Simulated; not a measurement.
# RbZrBr2: from a guess to a relaxed structure

The task: take a trial cell of RbZrBr2 to zero force and stress.

Computed with an electronic-structure code (DFT PBE, scalar-relativistic, plane waves, PAW, unless a step's input says otherwise).

### Step 1. The starting structure

It takes space group P4/mmm (No. 123, tetragonal). The conventional cell has a = 3.371 Å, b = 3.371 Å, c = 7.115 Å, α = 90.00°, β = 90.00°, γ = 90.00°. Rb (site symmetry 4/mmm) has 8 Br at 3.06 Å and 4 Rb at 3.37 Å as nearest neighbours. Around Zr (site symmetry 4/mmm) lie 8 Br at 2.89 Å. Around Br (site symmetry 4mm) lie 4 Zr at 2.89 Å and 4 Rb at 3.06 Å.

Structure file:

```
Rb Zr Br
1.0
     3.37053    0.00000    0.00000
     0.00000    3.37053    0.00000
     0.00000    0.00000    7.11519
Rb Zr Br
1 1 2
Direct
  0.00000 0.00000 0.50000
  0.00000 0.00000 0.00000
  0.50000 0.50000 0.23027
  0.50000 0.50000 0.76973
```

A structure generator made this guess: Rb between sheets of the NdI2 type, stage 1 (P4/mmm, No. 123). The dimensions are guesses.

### Step 2. Probe: one point on a coarse mesh

Contents of input.yaml:

```yaml
crystal:
  lattice:
    - [3.37053118, 0.0, 0.0]
    - [0.0, 3.37053118, 0.0]
    - [0.0, 0.0, 7.11519047]
  atoms:
    - { symbol: Rb, position: [0.0, 0.0, 0.5] }
    - { symbol: Zr, position: [0.0, 0.0, 0.0] }
    - { symbol: Br, position: [0.5, 0.5, 0.23026609] }
    - { symbol: Br, position: [0.5, 0.5, 0.76973391] }
basis:
  ecutwfc: 420
kpoints:
  mp_grid: { grid: [6, 6, 4] }
hamiltonian:
  xc: pbe
scf:
  occupations: { method: gaussian, width: 0.1 }
  lower_state_search: "off"
output:
  forces: true
  stress: true
  eigenvalues: true
```

Started as:

```console
$ dft run input.yaml --threads 1 --pin off --max-ram 2048MiB --backend cpu --events-out ev --progress --plain --runs-dir out
```

Output (excerpt; [...] marks lines left out):

```text
[...]
SCF converged after 7 iterations
Free energy (F): -13018.923565 eV
[...]
E sigma→0 (E₀):  -13018.914090 eV
Entropy (-TS):   -0.018950 eV (-4.738 meV/atom)
Fermi energy:    14.623057 eV
[...]
--- Forces (eV/Å), atoms counted from 1 ---
  atom   1  Rb    -0.00000000     0.00000000     0.00000000
  atom   2  Zr    -0.00000000    -0.00000000     0.00000000
  atom   3  Br     0.00000000     0.00000000    -1.19672801
  atom   4  Br     0.00000000     0.00000000     1.19672801
[...]
--- Stress (GPa, compression-positive) ---
       15.187490       0.000000       0.000000
        0.000000      15.187490       0.000000
        0.000000       0.000000      20.292682
  P = ⅓ Tr σ = 16.8892 GPa (168.892 kbar)
--- Band table (eV; the first three rows and the last of 30) ---
  k-point 0: bands = ["-35.6202", "-15.1287", "-13.7787", "-13.5985", "-13.5985", "-4.9499", "-4.6645", "1.0817", "1.3231", "1.3231", "5.2858", "8.6531", "8.6531", "8.9444", "9.1863", "9.1863", "11.4072", "12.2454", "14.9416", "15.3127", "15.9427", "16.4551"]
[...]
```

Run time: 6.5 s. Hardware: 1 thread of AMD EPYC, shared host; peak memory 0.42 GiB.

The probe gives pressure 16.9 GPa, largest force 1.20 eV/Å, gap on this mesh none (metal). A cheap, loose relaxation comes first.

### Step 3. Coarse relaxation

Changes to input.yaml since step 2:

```diff
@@ -23 +23,6 @@
   eigenvalues: true
+relax:
+  adjacent_minimum: "off"
+  f_tol: 0.04
+  max_steps: 70
+  cell: { stress_tol: 0.4 }
```

Started as:

```console
$ dft run input.yaml --threads 1 --pin off --max-ram 2048MiB --backend cpu --events-out ev --progress --plain --runs-dir out
```

Output:

```text
Warning: RAYON_NUM_THREADS=1 ignored (pool sized by the plan → 1); use --threads N
Engine: dft, x86_64-unknown-linux-gnu
Pseudopotentials: kind: paw
Pseudopotential: Rb, paw, valence charge 9, recommended cutoff 420 eV (normal), Rb.paw
Pseudopotential: Zr, paw, valence charge 12, recommended cutoff 420 eV (normal), Zr.paw
Pseudopotential: Br, paw, valence charge 7, recommended cutoff 420 eV (normal), Br.paw
Functional definition: PBE
  parameter kappa = 0.804
  parameter beta = 0.06672455060314922
  exchange = pbe_x(kappa = kappa, mu = beta*pi^2/3)
  correlation = pbe_c(beta = beta)
Crystal: 4 atoms, lattice volume = 80.832 Å³
Basis set: ecut = 420 eV, 1599 PW (Γ), exchange–correlation on 48×48×96 points (8 copies of the dense FFT grid, shifted against one another)
Bands: 22, of which v1, the nominal top of the filled ones, is band 18 counted from 1 (17 counted from 0)
Symmetry: 16 space group operations
Space group: P4/mmm (ITA 123), of the structure as read, at distance tolerance 4.3e-5 Å
k-points: 30 of 144
Non-local potential: Rb, projectors of the file, l = 0: 3, l = 1: 2, l = 2: 2
Non-local potential: Zr, projectors of the file, l = 0: 3, l = 1: 2, l = 2: 2, l = 3: 2
Non-local potential: Br, projectors of the file, l = 0: 2, l = 1: 2, l = 2: 2
PAW form: soft (Blöchl's): semilocal exchange-correlation on the pseudo side does not see the compensation charge
PAW one-centre angular grid: Rb, 110 points (default); XC on 64 Gauss nodes
PAW one-centre angular grid: Zr, 590 points (default); XC on 64 Gauss nodes
PAW one-centre angular grid: Br, 110 points (default); XC on 64 Gauss nodes
Initial density: superposition of atomic densities (neutral atoms: chi_scale 0, normalization atom), corrected by the library's trained network
Initial wavefunctions: pseudopotential atomic-orbital guess
Functional: x = pbe(κ = 0.804, μ = 0.2195149727645171), c = pbe(β = 0.06672455060314922)
SCF iter   1: F=—  HF=-13018.948540 eV  |F-HF|=—  |Δ(HF+E_count)|=         —  Δρ=6.60e-3  dr2=1.57e-1  ethr=1.77e-3  ⟨swp⟩=7.6  Hψ=3462  notcnv=0
preconditioner: auto → Kerker (q_TF=auto, 2.373 Å⁻¹)  [metal: Δε(μ)=0.031 eV  Ē_g=10.758 eV  σ=0.100 eV  W_gap=0.17  n_scr=16 (ndim 8)  ℏωp=20.7 eV  f_vac=0.000  D(μ)=3.46/eV (n_scr^D=38)]
SCF iter   2: F=—  HF=-13018.932445 eV  |F-HF|=—  |Δ(HF+E_count)|=   1.61e-2  Δρ=3.62e-3  dr2=5.54e-2  ethr=4.48e-4  ⟨swp⟩=1.6  Hψ=979  notcnv=0
SCF iter   3: F=—  HF=-13018.924246 eV  |F-HF|=—  |Δ(HF+E_count)|=   8.20e-3  Δρ=9.75e-4  dr2=3.22e-3  ethr=1.58e-4  ⟨swp⟩=2.0  Hψ=812  notcnv=0  defer=1
SCF iter   4: F=—  HF=-13018.923605 eV  |F-HF|=—  |Δ(HF+E_count)|=   6.41e-4  Δρ=2.79e-4  dr2=1.47e-4  ethr=9.19e-6  ⟨swp⟩=2.1  Hψ=946  notcnv=0  defer=1
SCF iter   5: F=—  HF=-13018.923592 eV  |F-HF|=—  |Δ(HF+E_count)|=   1.28e-5  Δρ=7.79e-5  dr2=9.23e-6  ethr=4.21e-7  ⟨swp⟩=2.1  Hψ=972  notcnv=0  defer=1
SCF iter   6: F=—  HF=-13018.923565 eV  |F-HF|=—  |Δ(HF+E_count)|=   2.70e-5  Δρ=2.02e-5  dr2=3.55e-7  ethr=2.64e-8  ⟨swp⟩=2.1  Hψ=1002  notcnv=0  defer=2
SCF iter   7: F=-13018.923565 eV  HF=-13018.923565 eV  |F-HF|=3.77e-9  |Δ(HF+E_count)|=   1.11e-7  Δρ=3.94e-6  dr2=1.25e-8  ethr=2.86e-10  ⟨swp⟩=7.9  Hψ=3520  notcnv=0
SCF 1 converged in 7 iterations: F = -13018.923565 eV  dr2 = 1.25e-8
relax step   1: F+E_penalty+E_count = -13018.92356509 eV  Δ(F+E_penalty+E_count) = +0.000e0 eV  max|allowed force component| = 1.197e0 eV/Å  Δτ_max = 0.0000 Å  P = +16.889 GPa  Ω = 80.832 Å³  (7 SCF iters, dr2 threshold 1.00e-7 eV, accepted)
Crystal: 4 atoms, lattice volume = 90.870 Å³
Basis set: ecut = 420 eV, 1765 PW (Γ), exchange–correlation on 48×48×96 points (8 copies of the dense FFT grid, shifted against one another)
Initial density: handed on by an earlier stage of this run
Initial wavefunctions: those handed on with the density
iter 1 solved again at ethr=1.19e-3 eV; its pass at ethr=3.10e-3 eV (dr2=4.18e-1 eV) is discarded
SCF iter   1: F=—  HF=-13019.880082 eV  |F-HF|=—  |Δ(HF+E_count)|=         —  Δρ=9.49e-3  dr2=4.21e-1  ethr=1.19e-3  ⟨swp⟩=1.0  Hψ=3825  notcnv=0
preconditioner: auto → Kerker (q_TF=auto, 2.327 Å⁻¹)  [metal: Δε(μ)=0.013 eV  Ē_g=10.857 eV  σ=0.100 eV  W_gap=0.08  n_scr=16 (ndim 8)  ℏωp=19.5 eV  f_vac=0.000  D(μ)=4.48/eV (n_scr^D=38)]
SCF iter   2: F=—  HF=-13019.830325 eV  |F-HF|=—  |Δ(HF+E_count)|=   4.98e-2  Δρ=4.89e-3  dr2=1.22e-1  ethr=1.19e-3  ⟨swp⟩=2.0  Hψ=754  notcnv=0
SCF iter   3: F=—  HF=-13019.811046 eV  |F-HF|=—  |Δ(HF+E_count)|=   1.93e-2  Δρ=1.20e-3  dr2=6.37e-3  ethr=3.49e-4  ⟨swp⟩=1.5  Hψ=872  notcnv=0
SCF iter   4: F=—  HF=-13019.810307 eV  |F-HF|=—  |Δ(HF+E_count)|=   7.40e-4  Δρ=3.78e-4  dr2=3.65e-4  ethr=1.82e-5  ⟨swp⟩=2.0  Hψ=989  notcnv=0
SCF iter   5: F=—  HF=-13019.810226 eV  |F-HF|=—  |Δ(HF+E_count)|=   8.06e-5  Δρ=1.21e-4  dr2=4.54e-5  ethr=1.04e-6  ⟨swp⟩=2.4  Hψ=968  notcnv=0
SCF iter   6: F=—  HF=-13019.810219 eV  |F-HF|=—  |Δ(HF+E_count)|=   7.17e-6  Δρ=4.33e-5  dr2=3.55e-6  ethr=1.30e-7  ⟨swp⟩=2.1  Hψ=863  notcnv=0
SCF iter   7: F=-13019.810219 eV  HF=-13019.810219 eV  |F-HF|=5.28e-8  |Δ(HF+E_count)|=   1.02e-7  Δρ=9.41e-6  dr2=9.11e-8  ethr=1.14e-9  ⟨swp⟩=7.6  Hψ=3421  notcnv=0
SCF 2 converged in 7 iterations: F = -13019.810219 eV  dr2 = 9.11e-8
relax step   2: F+E_penalty+E_count = -13019.81021908 eV  Δ(F+E_penalty+E_count) = -8.867e-1 eV  max|allowed force component| = 2.547e-1 eV/Å  Δτ_max = 0.1121 Å  P = +6.773 GPa  Ω = 90.870 Å³  energy of the carried Pulay correction = -1.038e-3 eV  (7 SCF iters, dr2 threshold 4.00e-7 eV, accepted)
Crystal: 4 atoms, lattice volume = 97.490 Å³
Basis set: ecut = 420 eV, 1919 PW (Γ), exchange–correlation on 48×48×96 points (8 copies of the dense FFT grid, shifted against one another)
iter 1 solved again at ethr=2.62e-4 eV; its pass at ethr=3.10e-3 eV (dr2=9.18e-2 eV) is discarded
SCF iter   1: F=—  HF=-13020.074756 eV  |F-HF|=—  |Δ(HF+E_count)|=         —  Δρ=5.35e-3  dr2=9.27e-2  ethr=2.62e-4  ⟨swp⟩=1.6  Hψ=3768  notcnv=0
preconditioner: auto → Kerker (q_TF=auto, 2.300 Å⁻¹)  [metal: Δε(μ)=0.013 eV  Ē_g=8.961 eV  σ=0.100 eV  W_gap=0.08  n_scr=16 (ndim 8)  ℏωp=17.2 eV  f_vac=0.000  D(μ)=5.26/eV (n_scr^D=54)]
SCF iter   2: F=—  HF=-13020.061696 eV  |F-HF|=—  |Δ(HF+E_count)|=   1.31e-2  Δρ=2.71e-3  dr2=2.12e-2  ethr=2.62e-4  ⟨swp⟩=1.9  Hψ=708  notcnv=0
SCF iter   3: F=—  HF=-13020.057965 eV  |F-HF|=—  |Δ(HF+E_count)|=   3.73e-3  Δρ=7.35e-4  dr2=1.05e-3  ethr=6.07e-5  ⟨swp⟩=2.1  Hψ=861  notcnv=0
SCF iter   4: F=—  HF=-13020.057907 eV  |F-HF|=—  |Δ(HF+E_count)|=   5.78e-5  Δρ=1.78e-4  dr2=6.07e-5  ethr=3.00e-6  ⟨swp⟩=2.3  Hψ=1113  notcnv=0
SCF iter   5: F=—  HF=-13020.057929 eV  |F-HF|=—  |Δ(HF+E_count)|=   2.16e-5  Δρ=5.24e-5  dr2=7.50e-6  ethr=1.74e-7  ⟨swp⟩=2.4  Hψ=1090  notcnv=0
SCF iter   6: F=—  HF=-13020.057928 eV  |F-HF|=—  |Δ(HF+E_count)|=   5.00e-7  Δρ=2.12e-5  dr2=1.86e-6  ethr=2.14e-8  ⟨swp⟩=1.8  Hψ=767  notcnv=0
SCF iter   7: F=-13020.057928 eV  HF=-13020.057928 eV  |F-HF|=4.07e-8  |Δ(HF+E_count)|=   3.08e-7  Δρ=5.77e-6  dr2=9.01e-8  ethr=1.14e-9  ⟨swp⟩=4.8  Hψ=3157  notcnv=0
the search or the solves at the SCF's close seem to have found levels that the self-consistency loop had missed (the run counts 1). By its estimate they hold under 1e-12 electrons; where the run keeps them, the occupations were computed again with them
SCF 3 converged in 7 iterations: F = -13020.057928 eV  dr2 = 9.01e-8
relax step   3: F+E_penalty+E_count = -13020.05792766 eV  Δ(F+E_penalty+E_count) = -2.477e-1 eV  max|allowed force component| = 2.941e-1 eV/Å  Δτ_max = 0.0259 Å  P = +2.702 GPa  Ω = 97.490 Å³  energy of the carried Pulay correction = -1.659e-3 eV  (7 SCF iters, dr2 threshold 4.00e-7 eV, accepted)
[... 12 lines left out ...]
relax step   4: F+E_penalty+E_count = -13020.15491930 eV  Δ(F+E_penalty+E_count) = -9.699e-2 eV  max|allowed force component| = 8.102e-2 eV/Å  Δτ_max = 0.0655 Å  P = +0.737 GPa  Ω = 103.133 Å³  energy of the carried Pulay correction = -2.153e-3 eV  (7 SCF iters, dr2 threshold 4.00e-7 eV, accepted)
[... 12 lines left out ...]
relax step   5: F+E_penalty+E_count = -13020.19000432 eV  Δ(F+E_penalty+E_count) = -3.509e-2 eV  max|allowed force component| = 7.231e-2 eV/Å  Δτ_max = 0.0569 Å  P = -0.074 GPa  Ω = 107.456 Å³  energy of the carried Pulay correction = -2.512e-3 eV  (7 SCF iters, dr2 threshold 4.00e-7 eV, accepted)
[... 12 lines left out ...]
relax step   6: F+E_penalty+E_count = -13020.19897560 eV  Δ(F+E_penalty+E_count) = -8.971e-3 eV  max|allowed force component| = 5.280e-2 eV/Å  Δτ_max = 0.0567 Å  P = +0.143 GPa  Ω = 108.882 Å³  energy of the carried Pulay correction = -2.627e-3 eV  (7 SCF iters, dr2 threshold 3.27e-7 eV, accepted)
[... 11 lines left out ...]
relax step   7: F+E_penalty+E_count = -13020.19961300 eV  Δ(F+E_penalty+E_count) = -6.374e-4 eV  max|allowed force component| = 1.368e-2 eV/Å  Δτ_max = 0.0141 Å  P = -0.005 GPa  Ω = 108.775 Å³  energy of the carried Pulay correction = -2.618e-3 eV  (7 SCF iters, dr2 threshold 1.74e-7 eV, accepted)
[... 10 lines left out ...]
relax step   8: F+E_penalty+E_count = -13020.22088143 eV  Δ(F+E_penalty+E_count) = -2.127e-2 eV  max|allowed force component| = 1.515e-2 eV/Å  Δτ_max = 0.0000 Å  P = +0.282 GPa  Ω = 108.775 Å³  stress off target by 6.70e-1 GPa  SCF on the basis re-selected at this cell (its energy is not comparable with the rows above)  (5 SCF iters)
[... 13 lines left out ...]
relax step   9: F+E_penalty+E_count = -13020.22748596 eV  Δ(F+E_penalty+E_count) = -6.605e-3 eV  max|allowed force component| = 7.360e-3 eV/Å  Δτ_max = 0.0307 Å  P = -0.149 GPa  Ω = 111.400 Å³  energy of the carried Pulay correction = -1.825e-4 eV  (7 SCF iters, dr2 threshold 4.00e-7 eV, accepted)
iter 1 solved again at ethr=5.67e-8 eV; its pass at ethr=3.10e-3 eV (dr2=1.98e-5 eV) is discarded
SCF iter   1: F=—  HF=-13020.227614 eV  |F-HF|=—  |Δ(HF+E_count)|=         —  Δρ=2.37e-5  dr2=1.20e-7  ethr=5.67e-8  ⟨swp⟩=4.2  Hψ=5925  notcnv=0
preconditioner: auto → Kerker (q_TF=auto, 2.250 Å⁻¹)  [metal: Δε(μ)=0.023 eV  Ē_g=8.540 eV  σ=0.100 eV  W_gap=0.13  n_scr=18 (ndim 8)  ℏωp=16.1 eV  f_vac=0.000  D(μ)=2.16/eV (n_scr^D=8)]
SCF iter   2: F=—  HF=-13020.227644 eV  |F-HF|=—  |Δ(HF+E_count)|=   3.01e-5  Δρ=1.27e-5  dr2=5.25e-8  ethr=3.42e-10  ⟨swp⟩=2.8  Hψ=1271  notcnv=0
SCF iter   3: F=—  HF=-13020.227645 eV  |F-HF|=—  |Δ(HF+E_count)|=   7.05e-7  Δρ=1.98e-6  dr2=1.23e-8  ethr=1.50e-10  ⟨swp⟩=2.6  Hψ=1111  notcnv=0
SCF iter   4: F=—  HF=-13020.227645 eV  |F-HF|=—  |Δ(HF+E_count)|=   3.82e-9  Δρ=9.99e-7  dr2=3.82e-9  ethr=3.51e-11  ⟨swp⟩=1.3  Hψ=682  notcnv=0
SCF iter   5: F=-13020.227645 eV  HF=-13020.227645 eV  |F-HF|=2.87e-10  |Δ(HF+E_count)|=  7.59e-10  Δρ=2.54e-7  dr2=3.72e-10  ethr=7.31e-12  ⟨swp⟩=5.4  Hψ=2598  notcnv=0
SCF 10 converged in 5 iterations: F = -13020.227645 eV  dr2 = 3.72e-10
relax step  10: F+E_penalty+E_count = -13020.22764453 eV  Δ(F+E_penalty+E_count) = -1.586e-4 eV  max|allowed force component| = 7.339e-3 eV/Å  Δτ_max = 0.0000 Å  P = -0.151 GPa  Ω = 111.400 Å³  stress off target by 2.40e-1 GPa  SCF on the basis re-selected at this cell (its energy is not comparable with the rows above)  (5 SCF iters)
basis re-selected at this cell: Δ(F+E_penalty+E_count) = -1.586e-4 eV, ΔP = -0.002 GPa vs the last step (what re-selecting the basis moved, of the pressure what is left beyond the Pulay correction that the steps carried, after the strain that the cell walked since its last selection, with what the two solves' SCF thresholds leave and, on support functions, any second-order correction that the steps lacked; it is no measure of the basis error at this ecutwfc). This SCF's stress stands 2.40e-1 GPa from its target on what of the cell is left free (relax.cell.stress_tol is 4.00e-1 GPa) and its largest allowed force component is 7.34e-3 eV/Å (relax.f_tol is 4.00e-2 eV/Å): within both
SCF converged after 5 iterations
Free energy (F): -13020.227645 eV
Harris-Foulkes:  -13020.227645 eV  (|F-HF|=2.87e-10)
Internal energy: -13020.216870 eV  (E = F + TS)
E sigma→0 (E₀):  -13020.222257 eV
Entropy (-TS):   -0.010775 eV (-2.694 meV/atom)
Fermi energy:    9.984035 eV
--- Per-component energies (eV) ---
  E_band       = -214.076665
  E_kinetic    = 792.395901
  E_local      = -1988.552375  (includes V_loc(G=0)·N_el)
  E_nonlocal   = 395.820853
  E_hartree    = 631.207299
  E_xc         = -820.938013
  E_vxc        = -534.991966  (∫ρ·V_xc dr)
  E_paw        = -10066.069599  (= ΣΔE_a)
  E_vpaw       = -141.163283  (= ΣTr[D̂ρ^β])
  E_aug_tail   = 0.000023  (compensation charges beyond the density's cutoff)
  E_ewald      = -1964.080958
  E_smearing   = -0.010775  (= −TS)
  E_closure    = 0.000000  (closes the sum)
  Σ components = -13020.227645   (vs F -13020.227645, Δ=0.00e0)
--- Forces (eV/Å), atoms counted from 1 ---
  atom   1  Rb     0.00000000     0.00000000     0.00000000
  atom   2  Zr    -0.00000000    -0.00000000     0.00000000
  atom   3  Br    -0.00000000     0.00000000    -0.00733899
  atom   4  Br     0.00000000     0.00000000     0.00733899
  max |Σ_I F_I| component: 1.73e-18 eV/Å
--- Stress (GPa, compression-positive) ---
       -0.239504      -0.000000      -0.000000
       -0.000000      -0.239504       0.000000
       -0.000000       0.000000       0.025423
  P = ⅓ Tr σ = -0.1512 GPa (-1.512 kbar)
--- Band table (eV; the first three rows and the last of 30) ---
  k-point 0: bands = ["-40.4663", "-19.8409", "-18.4870", "-18.4391", "-18.4391", "-8.4096", "-7.9148", "-3.8702", "-3.4648", "-3.4648", "1.9863", "4.7055", "4.9656", "4.9656", "5.1210", "5.1210", "7.4026", "8.4072", "9.2503", "11.0338", "11.1578", "11.6815"]
  k-point 1: bands = ["-40.4663", "-19.8409", "-18.4870", "-18.4391", "-18.4391", "-8.4182", "-7.9032", "-3.8807", "-3.4648", "-3.4648", "2.0791", "4.4849", "4.9727", "4.9727", "5.1136", "5.1136", "7.4034", "8.7952", "9.3271", "10.9078", "11.0338", "11.6529"]
  k-point 2: bands = ["-40.4663", "-19.8409", "-18.4869", "-18.4391", "-18.4391", "-8.4264", "-7.8919", "-3.8911", "-3.4648", "-3.4648", "2.1841", "4.2681", "4.9807", "4.9807", "5.1053", "5.1053", "7.4041", "9.2829", "9.4279", "10.5471", "11.0338", "11.4939"]
  k-point 29: bands = ["-40.4379", "-19.6344", "-18.6259", "-18.6259", "-18.4219", "-7.6951", "-7.2728", "-4.3636", "-4.3636", "-3.6082", "2.7169", "2.7169", "2.9309", "2.9309", "2.9403", "5.1532", "9.0952", "10.4320", "11.2293", "11.2293", "11.3016", "11.4461"]
--- Relaxed structure (8 steps of the walk, 8 accepted, 2 SCFs on fresh bases) ---
  F+E_penalty+E_count = -13020.22764453 eV   max|allowed force component| = 7.339e-3 eV/Å   (the final SCF, on the basis selected at the relaxed cell)
  cell:  # Å, volume = 111.3997 Å³
    - [3.5370919787844906, -7.037510231306643e-35, 0.0]
    - [-7.037510231306643e-35, 3.5370919787844906, 0.0]
    - [0.0, 0.0, 8.904129360628072]
  atoms:
    - { symbol: Rb, position: [-2.8279959694506566e-34, -1.964196095593195e-35, 0.5000000000000001] }
    - { symbol: Zr, position: [6.734067750459851e-34, 1.0356670322218664e-34, 0.0] }
    - { symbol: Br, position: [0.5, 0.5, 0.18334487696974458] }
    - { symbol: Br, position: [0.5, 0.5, 0.8166551230302557] }
```

Wall time 1.7 min (1 thread of AMD EPYC, shared host); peak memory 0.47 GiB.

Step by step:

| step | energy from step 1 (eV/cell) | largest force component (eV/Å) | pressure (GPa) | volume (Å³) |
| --- | --- | --- | --- | --- |
| 1 | 0.0000 | 1.1967 | 16.89 | 80.83 |
| 2 | -0.8867 | 0.2547 | 6.77 | 90.87 |
| 3 | -1.1344 | 0.2941 | 2.70 | 97.49 |
| 4 | -1.2314 | 0.0810 | 0.74 | 103.13 |
| 5 | -1.2664 | 0.0723 | -0.07 | 107.46 |
| 6 | -1.2754 | 0.0528 | 0.14 | 108.88 |
| 7 | -1.2760 | 0.0137 | -0.01 | 108.78 |
| 8 | -1.2973 | 0.0152 | 0.28 | 108.78 |
| 9 | -1.3039 | 0.0074 | -0.15 | 111.40 |
| 10 | -1.3041 | 0.0073 | -0.15 | 111.40 |

Step 1 is the start. Steps 8, 10 each repeat the geometry before them on a plane-wave basis chosen anew, so the energy can jump there without any move.

|  | before | after | change |
| --- | --- | --- | --- |
| a (Å) | 3.371 | 3.537 | +4.9 % |
| b (Å) | 3.371 | 3.537 | +4.9 % |
| c (Å) | 7.115 | 8.904 | +25.1 % |
| volume (Å³/atom) | 20.21 | 27.85 | +37.8 % |
| shortest distance (Å) | 2.892 | 2.987 | +3.3 % |
| space group (0.01 Å) | P4/mmm | P4/mmm | same |

Forces and stress were held to the start's 16 operations: a distortion of lower symmetry was not tested.

(Part 1 of 2 ends here.)
